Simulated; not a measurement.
# SrHI: one candidate structure, part 3 of 4

Where does SrHI go from the start given, structure reported for this formula (P4/nmm, No. 129)?

DFT PBE, scalar-relativistic, plane waves, PAW. The steps go on from the part before.

**4. Full relaxation**

File input.yaml:

```yaml
crystal:
  lattice:
    - [4.2914903577, 0.0, 0.0]
    - [0.0, 4.2914903577, 0.0]
    - [0.0, 0.0, 9.3279830765]
  atoms:
    - { symbol: Sr, position: [0.0, 0.5, 0.1396563285] }
    - { symbol: Sr, position: [0.5, 0.0, 0.8603436715] }
    - { symbol: H, position: [0.0, 0.0, 0.0] }
    - { symbol: H, position: [0.5, 0.5, 0.0] }
    - { symbol: I, position: [0.0, 0.5, 0.6925780653] }
    - { symbol: I, position: [0.5, 0.0, 0.3074219347] }
basis:
  ecutwfc: 420
kpoints:
  mp_grid: { grid: [6, 6, 4] }
hamiltonian:
  xc: pbe
scf:
  occupations: { method: gaussian, width: 0.02 }
output:
  forces: true
  stress: true
  eigenvalues: true
relax:
  adjacent_minimum: "off"
  f_tol: 0.01
  max_steps: 80
  cell: { stress_tol: 0.05 }
```

Command:

```
dft run input.yaml --threads 1 --pin off --max-ram 2560MiB --backend cpu --events-out ev --progress --plain --runs-dir out
```

Log:

```text
Warning: RAYON_NUM_THREADS=1 ignored (pool sized by the plan → 1); use --threads N
Engine: dft, aarch64-unknown-linux-gnu
Pseudopotentials: kind: paw
Pseudopotential: Sr, paw, valence charge 10, recommended cutoff 420 eV (normal), Sr.paw
Pseudopotential: H, paw, valence charge 1, recommended cutoff 420 eV (normal), H.paw
Pseudopotential: I, paw, valence charge 17, recommended cutoff 420 eV (normal), I.paw
Functional definition: PBE
  parameter kappa = 0.804
  parameter beta = 0.06672455060314922
  exchange = pbe_x(kappa = kappa, mu = beta*pi^2/3)
  correlation = pbe_c(beta = beta)
Crystal: 6 atoms, lattice volume = 171.792 Å³
Basis set: ecut = 420 eV, 3351 PW (Γ), exchange–correlation on 60×60×128 points (8 copies of the dense FFT grid, shifted against one another)
Bands: 34, of which v1, the nominal top of the filled ones, is band 28 counted from 1 (27 counted from 0)
Symmetry: 16 space group operations
Space group: P4/nmm (ITA 129), of the structure as read, at distance tolerance 5.6e-5 Å
k-points: 30 of 144
Non-local potential: Sr, projectors of the file, l = 0: 3, l = 1: 2, l = 2: 2
Non-local potential: H, projectors of the file, l = 0: 2, l = 1: 1
Non-local potential: I, projectors of the file, l = 0: 2, l = 1: 2, l = 2: 2, l = 3: 2
PAW form: soft (Blöchl's): semilocal exchange-correlation on the pseudo side does not see the compensation charge
PAW one-centre angular grid: Sr, 110 points (default); XC on 64 Gauss nodes
PAW one-centre angular grid: H, 110 points (default); XC on 64 Gauss nodes
PAW one-centre angular grid: I, 590 points (default); XC on 64 Gauss nodes
Initial density: superposition of atomic densities (neutral atoms: chi_scale 0, normalization atom), corrected by the library's trained network
Initial wavefunctions: pseudopotential atomic-orbital guess
Functional: x = pbe(κ = 0.804, μ = 0.2195149727645171), c = pbe(β = 0.06672455060314922)
SCF iter   1: F=—  HF=-22153.098468 eV  |F-HF|=—  |Δ(HF+E_count)|=         —  Δρ=1.05e-3  dr2=2.85e-3  ethr=1.77e-3  ⟨swp⟩=14.5  Hψ=6388  notcnv=0
preconditioner: auto → Resta (q_TF=auto, 2.263 Å⁻¹)  ε∞=2.5  [insulator: Δε(μ)=3.556 eV  Ē_g=13.006 eV  σ=0.020 eV  W_gap=1.00  n_scr=38 (ndim 8)  ℏωp=16.0 eV  f_vac=0.098  D(μ)=0.00/eV (n_scr^D=0)  ε∞_Penn≈2.5]
SCF iter   2: F=—  HF=-22153.100923 eV  |F-HF|=—  |Δ(HF+E_count)|=   2.45e-3  Δρ=5.82e-4  dr2=8.12e-4  ethr=5.08e-6  ⟨swp⟩=3.3  Hψ=2624  notcnv=0  defer=50
SCF iter   3: F=—  HF=-22153.101411 eV  |F-HF|=—  |Δ(HF+E_count)|=   4.88e-4  Δρ=2.06e-4  dr2=6.48e-5  ethr=1.45e-6  ⟨swp⟩=2.3  Hψ=1498  notcnv=0  defer=50
SCF iter   4: F=—  HF=-22153.101445 eV  |F-HF|=—  |Δ(HF+E_count)|=   3.35e-5  Δρ=8.14e-5  dr2=9.77e-6  ethr=1.16e-7  ⟨swp⟩=2.1  Hψ=1791  notcnv=0  defer=50
SCF iter   5: F=—  HF=-22153.101464 eV  |F-HF|=—  |Δ(HF+E_count)|=   1.94e-5  Δρ=1.93e-5  dr2=8.71e-7  ethr=1.74e-8  ⟨swp⟩=2.0  Hψ=1270  notcnv=0  defer=50
SCF iter   6: F=-22153.101464 eV  HF=-22153.101464 eV  |F-HF|=8.86e-9  |Δ(HF+E_count)|=   5.27e-7  Δρ=5.09e-6  dr2=6.25e-8  ethr=1.79e-10  ⟨swp⟩=11.1  Hψ=6198  notcnv=0
SCF 1 converged in 6 iterations: F = -22153.101464 eV  dr2 = 6.25e-8
relax step   1: F+E_penalty+E_count = -22153.10146446 eV  Δ(F+E_penalty+E_count) = +0.000e0 eV  max|allowed force component| = 3.631e-2 eV/Å  Δτ_max = 0.0000 Å  P = +0.118 GPa  Ω = 171.792 Å³  (6 SCF iters, dr2 threshold 1.00e-7 eV, accepted)
Crystal: 6 atoms, lattice volume = 172.634 Å³
Basis set: ecut = 420 eV, 3391 PW (Γ), exchange–correlation on 60×60×128 points (8 copies of the dense FFT grid, shifted against one another)
Initial density: handed on by an earlier stage of this run
Initial wavefunctions: those handed on with the density
iter 1 solved again at ethr=1.09e-5 eV; its pass at ethr=3.10e-3 eV (dr2=6.11e-3 eV) is discarded
SCF iter   1: F=—  HF=-22153.103742 eV  |F-HF|=—  |Δ(HF+E_count)|=         —  Δρ=1.06e-3  dr2=6.95e-3  ethr=1.09e-5  ⟨swp⟩=3.8  Hψ=6482  notcnv=0
preconditioner: auto → Resta (q_TF=auto, 2.262 Å⁻¹)  ε∞=2.5  [insulator: Δε(μ)=3.609 eV  Ē_g=13.021 eV  σ=0.020 eV  W_gap=1.00  n_scr=38 (ndim 8)  ℏωp=16.0 eV  f_vac=0.098  D(μ)=0.00/eV (n_scr^D=0)  ε∞_Penn≈2.5]
SCF iter   2: F=—  HF=-22153.101999 eV  |F-HF|=—  |Δ(HF+E_count)|=   1.74e-3  Δρ=3.80e-4  dr2=3.97e-4  ethr=1.09e-5  ⟨swp⟩=3.2  Hψ=1819  notcnv=0
SCF iter   3: F=—  HF=-22153.101883 eV  |F-HF|=—  |Δ(HF+E_count)|=   1.16e-4  Δρ=1.45e-4  dr2=3.43e-5  ethr=7.08e-7  ⟨swp⟩=2.0  Hψ=1498  notcnv=0
SCF iter   4: F=—  HF=-22153.101845 eV  |F-HF|=—  |Δ(HF+E_count)|=   3.80e-5  Δρ=3.75e-5  dr2=2.68e-6  ethr=6.13e-8  ⟨swp⟩=2.4  Hψ=1604  notcnv=0
SCF iter   5: F=-22153.101845 eV  HF=-22153.101845 eV  |F-HF|=7.11e-8  |Δ(HF+E_count)|=  2.80e-10  Δρ=9.06e-6  dr2=9.69e-8  ethr=2.55e-10  ⟨swp⟩=6.8  Hψ=5788  notcnv=0
SCF 2 converged in 5 iterations: F = -22153.101845 eV  dr2 = 9.69e-8
relax step   2: F+E_penalty+E_count = -22153.10184526 eV  Δ(F+E_penalty+E_count) = -3.808e-4 eV  max|allowed force component| = 4.666e-2 eV/Å  Δτ_max = 0.0162 Å  P = -0.013 GPa  Ω = 172.634 Å³  energy of the carried Pulay correction = -1.542e-4 eV  (5 SCF iters, dr2 threshold 1.43e-7 eV, accepted)
Crystal: 6 atoms, lattice volume = 172.706 Å³
Basis set: ecut = 420 eV, 3399 PW (Γ), exchange–correlation on 60×60×128 points (8 copies of the dense FFT grid, shifted against one another)
iter 1 solved again at ethr=7.33e-7 eV; its pass at ethr=3.10e-3 eV (dr2=4.11e-4 eV) is discarded
SCF iter   1: F=—  HF=-22153.102756 eV  |F-HF|=—  |Δ(HF+E_count)|=         —  Δρ=4.09e-4  dr2=4.95e-4  ethr=7.33e-7  ⟨swp⟩=3.1  Hψ=6510  notcnv=0
preconditioner: auto → Resta (q_TF=auto, 2.261 Å⁻¹)  ε∞=2.5  [insulator: Δε(μ)=3.602 eV  Ē_g=13.010 eV  σ=0.020 eV  W_gap=1.00  n_scr=38 (ndim 8)  ℏωp=16.0 eV  f_vac=0.099  D(μ)=0.00/eV (n_scr^D=0)  ε∞_Penn≈2.5]
SCF iter   2: F=—  HF=-22153.102650 eV  |F-HF|=—  |Δ(HF+E_count)|=   1.06e-4  Δρ=1.72e-4  dr2=4.29e-5  ethr=7.33e-7  ⟨swp⟩=2.0  Hψ=1500  notcnv=0
SCF iter   3: F=—  HF=-22153.102614 eV  |F-HF|=—  |Δ(HF+E_count)|=   3.57e-5  Δρ=6.66e-5  dr2=5.51e-6  ethr=7.67e-8  ⟨swp⟩=2.1  Hψ=1468  notcnv=0
SCF iter   4: F=—  HF=-22153.102617 eV  |F-HF|=—  |Δ(HF+E_count)|=   2.59e-6  Δρ=1.41e-5  dr2=3.57e-7  ethr=9.84e-9  ⟨swp⟩=2.6  Hψ=1757  notcnv=0
SCF iter   5: F=-22153.102617 eV  HF=-22153.102617 eV  |F-HF|=4.71e-8  |Δ(HF+E_count)|=   4.25e-7  Δρ=3.27e-6  dr2=2.27e-8  ethr=2.43e-10  ⟨swp⟩=8.2  Hψ=4869  notcnv=0
SCF 3 converged in 5 iterations: F = -22153.102617 eV  dr2 = 2.27e-8
relax step   3: F+E_penalty+E_count = -22153.10261711 eV  Δ(F+E_penalty+E_count) = -7.719e-4 eV  max|allowed force component| = 8.100e-3 eV/Å  Δτ_max = 0.0070 Å  P = -0.004 GPa  Ω = 172.706 Å³  energy of the carried Pulay correction = -1.675e-4 eV  (5 SCF iters, dr2 threshold 1.36e-7 eV, accepted)
[... 10 lines left out ...]
relax step   4: F+E_penalty+E_count = -22153.10308270 eV  Δ(F+E_penalty+E_count) = -4.656e-4 eV  max|allowed force component| = 9.744e-3 eV/Å  Δτ_max = 0.0086 Å  P = +0.007 GPa  Ω = 173.354 Å³  energy of the carried Pulay correction = -2.857e-4 eV  (6 SCF iters, dr2 threshold 1.66e-8 eV, accepted)
[... 12 lines left out ...]
relax step   5: F+E_penalty+E_count = -22153.10346967 eV  Δ(F+E_penalty+E_count) = -3.870e-4 eV  max|allowed force component| = 1.833e-2 eV/Å  Δτ_max = 0.0255 Å  P = +0.022 GPa  Ω = 174.998 Å³  energy of the carried Pulay correction = -5.836e-4 eV  (7 SCF iters, dr2 threshold 8.00e-9 eV, accepted)
[... 11 lines left out ...]
relax step   6: F+E_penalty+E_count = -22153.10354155 eV  Δ(F+E_penalty+E_count) = -7.188e-5 eV  max|allowed force component| = 2.344e-3 eV/Å  Δτ_max = 0.0161 Å  P = +0.005 GPa  Ω = 175.949 Å³  energy of the carried Pulay correction = -7.545e-4 eV  (6 SCF iters, dr2 threshold 2.10e-8 eV, accepted)
[... 12 lines left out ...]
relax step   7: F+E_penalty+E_count = -22153.10345786 eV  Δ(F+E_penalty+E_count) = +8.369e-5 eV  max|allowed force component| = 1.300e-3 eV/Å  Δτ_max = 0.0132 Å  P = +0.005 GPa  Ω = 176.812 Å³  energy of the carried Pulay correction = -9.089e-4 eV  (8 SCF iters, accepted)
Basis set: ecut = 420 eV, 3433 PW (Γ), exchange–correlation on 60×60×144 points (8 copies of the dense FFT grid, shifted against one another)
Initial wavefunctions: pseudopotential atomic-orbital guess (no wavefunctions were taken with the density)
iter 1 solved again at ethr=1.08e-6 eV; its pass at ethr=3.10e-3 eV (dr2=6.02e-4 eV) is discarded
SCF iter   1: F=—  HF=-22153.089045 eV  |F-HF|=—  |Δ(HF+E_count)|=         —  Δρ=5.11e-4  dr2=1.16e-5  ethr=1.08e-6  ⟨swp⟩=3.3  Hψ=9066  notcnv=0
preconditioner: auto → Resta (q_TF=auto, 2.253 Å⁻¹)  ε∞=2.5  [insulator: Δε(μ)=3.734 eV  Ē_g=13.002 eV  σ=0.020 eV  W_gap=1.00  n_scr=38 (ndim 8)  ℏωp=15.8 eV  f_vac=0.124  D(μ)=0.00/eV (n_scr^D=0)  ε∞_Penn≈2.5]
SCF iter   2: F=—  HF=-22153.100033 eV  |F-HF|=—  |Δ(HF+E_count)|=   1.10e-2  Δρ=2.57e-4  dr2=2.59e-6  ethr=2.06e-8  ⟨swp⟩=2.2  Hψ=1680  notcnv=0
SCF iter   3: F=—  HF=-22153.104453 eV  |F-HF|=—  |Δ(HF+E_count)|=   4.42e-3  Δρ=2.63e-5  dr2=1.10e-7  ethr=4.62e-9  ⟨swp⟩=2.1  Hψ=1615  notcnv=0
SCF iter   4: F=—  HF=-22153.104499 eV  |F-HF|=—  |Δ(HF+E_count)|=   4.64e-5  Δρ=2.75e-6  dr2=1.03e-8  ethr=1.96e-10  ⟨swp⟩=2.2  Hψ=1789  notcnv=0
SCF iter   5: F=—  HF=-22153.104500 eV  |F-HF|=—  |Δ(HF+E_count)|=   3.58e-7  Δρ=7.01e-7  dr2=1.43e-9  ethr=1.83e-11  ⟨swp⟩=2.4  Hψ=1789  notcnv=0
SCF iter   6: F=—  HF=-22153.104500 eV  |F-HF|=—  |Δ(HF+E_count)|=   6.00e-9  Δρ=2.27e-7  dr2=1.43e-10  ethr=2.55e-12  ⟨swp⟩=2.0  Hψ=1743  notcnv=0
SCF iter   7: F=-22153.104500 eV  HF=-22153.104500 eV  |F-HF|=3.27e-11  |Δ(HF+E_count)|=  3.02e-10  Δρ=5.80e-8  dr2=7.86e-12  ethr=1.00e-12  ⟨swp⟩=6.2  Hψ=4283  notcnv=0
SCF 8 converged in 7 iterations: F = -22153.104500 eV  dr2 = 7.86e-12
relax step   8: F+E_penalty+E_count = -22153.10449979 eV  Δ(F+E_penalty+E_count) = -1.042e-3 eV  max|allowed force component| = 1.448e-3 eV/Å  Δτ_max = 0.0000 Å  P = +0.007 GPa  Ω = 176.812 Å³  stress off target by 1.09e-2 GPa  SCF on the basis re-selected at this cell (its energy is not comparable with the rows above)  (7 SCF iters)
basis re-selected at this cell: Δ(F+E_penalty+E_count) = -1.042e-3 eV, ΔP = +0.002 GPa vs the last step (what re-selecting the basis moved, of the pressure what is left beyond the Pulay correction that the steps carried, after the strain that the cell walked since its last selection, with what the two solves' SCF thresholds leave and, on support functions, any second-order correction that the steps lacked; it is no measure of the basis error at this ecutwfc). The dense FFT grid was sized anew with the basis: this SCF ran on 30×30×72 points, the steps before it on 30×30×64, so part of this shift can come from that change (see relax.cell in the input reference). This SCF's stress stands 1.09e-2 GPa from its target on what of the cell is left free (relax.cell.stress_tol is 5.00e-2 GPa) and its largest allowed force component is 1.45e-3 eV/Å (relax.f_tol is 1.00e-2 eV/Å): within both
SCF converged after 7 iterations
Free energy (F): -22153.104500 eV
Harris-Foulkes:  -22153.104500 eV  (|F-HF|=3.27e-11)
Internal energy: -22153.104500 eV  (E = F + TS)
E sigma→0 (E₀):  -22153.104500 eV
Fermi energy:    6.041187 eV
--- Per-component energies (eV) ---
  E_band       = -1021.930781
  E_kinetic    = 894.044604
  E_local      = -5826.750417  (includes V_loc(G=0)·N_el)
  E_nonlocal   = 225.736050
  E_hartree    = 2604.106449
  E_xc         = -621.346172
  E_vxc        = -605.259763  (∫ρ·V_xc dr)
  E_paw        = -15024.027430  (= ΣΔE_a)
  E_vpaw       = -917.911933  (= ΣTr[D̂ρ^β])
  E_aug_tail   = -0.002268  (compensation charges beyond the density's cutoff)
  E_ewald      = -4404.865316
  E_smearing   = -0.000000  (= −TS)
  E_closure    = 0.000000  (closes the sum)
  Σ components = -22153.104500   (vs F -22153.104500, Δ=0.00e0)
--- Forces (eV/Å), atoms counted from 1 ---
  atom   1  Sr     0.00000000     0.00000000    -0.00144750
  atom   2  Sr     0.00000000     0.00000000     0.00144750
  atom   3  H     -0.00000000     0.00000000    -0.00000000
  atom   4  H     -0.00000000     0.00000000     0.00000000
  atom   5  I      0.00000000     0.00000000    -0.00067980
  atom   6  I      0.00000000     0.00000000     0.00067980
  max |Σ_I F_I| component: 3.25e-19 eV/Å
--- Stress (GPa, compression-positive) ---
        0.005075       0.000000       0.000000
        0.000000       0.005075       0.000000
        0.000000       0.000000       0.010863
  P = ⅓ Tr σ = 0.0070 GPa (0.070 kbar)
--- Band table (eV; the first three rows and the last of 30) ---
  k-point 0: bands = ["-39.2354", "-39.2354", "-39.2322", "-39.2322", "-39.2231", "-39.2231", "-39.2231", "-39.2231", "-39.2190", "-39.2190", "-29.5048", "-29.4823", "-11.6687", "-11.5101", "-11.4896", "-11.4896", "-11.4098", "-11.4098", "-7.0826", "-6.9757", "1.0253", "2.8941", "3.3793", "3.5544", "3.5909", "3.5909", "3.6771", "3.6771", "7.9734", "8.6485", "9.1799", "9.2118", "9.3222", "9.3222"]
  k-point 1: bands = ["-39.2354", "-39.2354", "-39.2322", "-39.2322", "-39.2231", "-39.2231", "-39.2231", "-39.2231", "-39.2191", "-39.2190", "-29.5048", "-29.4823", "-11.6685", "-11.5104", "-11.4896", "-11.4896", "-11.4098", "-11.4098", "-7.0688", "-6.9898", "1.0779", "2.5719", "3.3795", "3.5791", "3.5791", "3.6895", "3.6895", "3.9141", "7.9555", "8.5333", "8.8590", "9.3212", "9.3212", "9.4004"]
  k-point 2: bands = ["-39.2354", "-39.2354", "-39.2322", "-39.2322", "-39.2231", "-39.2231", "-39.2231", "-39.2231", "-39.2190", "-39.2190", "-29.5048", "-29.4823", "-11.6683", "-11.5106", "-11.4896", "-11.4896", "-11.4098", "-11.4098", "-7.0457", "-7.0132", "1.1402", "2.3484", "3.3797", "3.5696", "3.5696", "3.6997", "3.6997", "4.1745", "7.9382", "8.2568", "9.0581", "9.2110", "9.3201", "9.3201"]
  k-point 29: bands = ["-39.2357", "-39.2357", "-39.2314", "-39.2314", "-39.2233", "-39.2233", "-39.2232", "-39.2232", "-39.2188", "-39.2188", "-29.4828", "-29.4828", "-11.6451", "-11.6451", "-11.5367", "-11.5367", "-11.4937", "-11.4937", "-6.7321", "-6.7321", "2.1979", "2.1979", "2.3782", "2.3782", "3.0552", "3.0552", "3.0972", "3.0972", "8.3292", "8.3292", "9.4002", "9.4002", "10.5351", "10.5351"]
--- Relaxed structure (7 steps of the walk, 7 accepted, 1 SCFs on fresh bases) ---
  F+E_penalty+E_count = -22153.10449979 eV   max|allowed force component| = 1.448e-3 eV/Å   (the final SCF, on the basis selected at the relaxed cell)
  cell:  # Å, volume = 176.8117 Å³
    - [4.278641627893651, 3.7169548993446376e-35, 0.0]
    - [3.7169548993446376e-35, 4.278641627893651, 0.0]
    - [0.0, 0.0, 9.658267337156545]
  atoms:
    - { symbol: Sr, position: [-2.1913027929109212e-36, 0.5, 0.13722383494995824] }
    - { symbol: Sr, position: [0.5, 2.8943457723031845e-37, 0.8627761650500416] }
    - { symbol: H, position: [2.0598246253362666e-36, -2.474346070328583e-37, -9.298491762635698e-20] }
    - { symbol: H, position: [0.5, 0.5, -9.298491762635674e-20] }
    - { symbol: I, position: [1.3147816757465626e-37, 0.5, 0.6990267777201076] }
    - { symbol: I, position: [0.5, 9.769558285061246e-38, 0.3009732222798923] }
```

Run time: 1.7 min. Hardware: 1 thread of Arm Neoverse V2, shared host; peak memory 0.47 GiB.

The steps of the relaxation:

```csv
step,E - E(step 1) (eV/cell),largest force component (eV/Å),pressure (GPa),volume (Å³)
1,0.0000,0.0363,0.12,171.79
2,-0.0004,0.0467,-0.01,172.63
3,-0.0012,0.0081,0.00,172.71
4,-0.0016,0.0097,0.01,173.35
5,-0.0020,0.0183,0.02,175.00
6,-0.0021,0.0023,0.00,175.95
7,-0.0020,0.0013,0.00,176.81
8,-0.0030,0.0014,0.01,176.81
```

Step 1 is the start. Step 8 repeats the geometry before it on a plane-wave basis chosen anew for that cell, so its energy need not be comparable with the rows above.

|  | before | after | change |
| --- | --- | --- | --- |
| a (Å) | 4.291 | 4.279 | -0.3 % |
| b (Å) | 4.291 | 4.279 | -0.3 % |
| c (Å) | 9.328 | 9.658 | +3.5 % |
| volume (Å³/atom) | 28.63 | 29.47 | +2.9 % |
| shortest distance (Å) | 2.510 | 2.517 | +0.3 % |
| space group (0.01 Å) | P4/nmm | P4/nmm | same |

Forces and stress were held to the start's 16 operations: a distortion of lower symmetry was not tested.

(Part 3 of 4 ends here.)
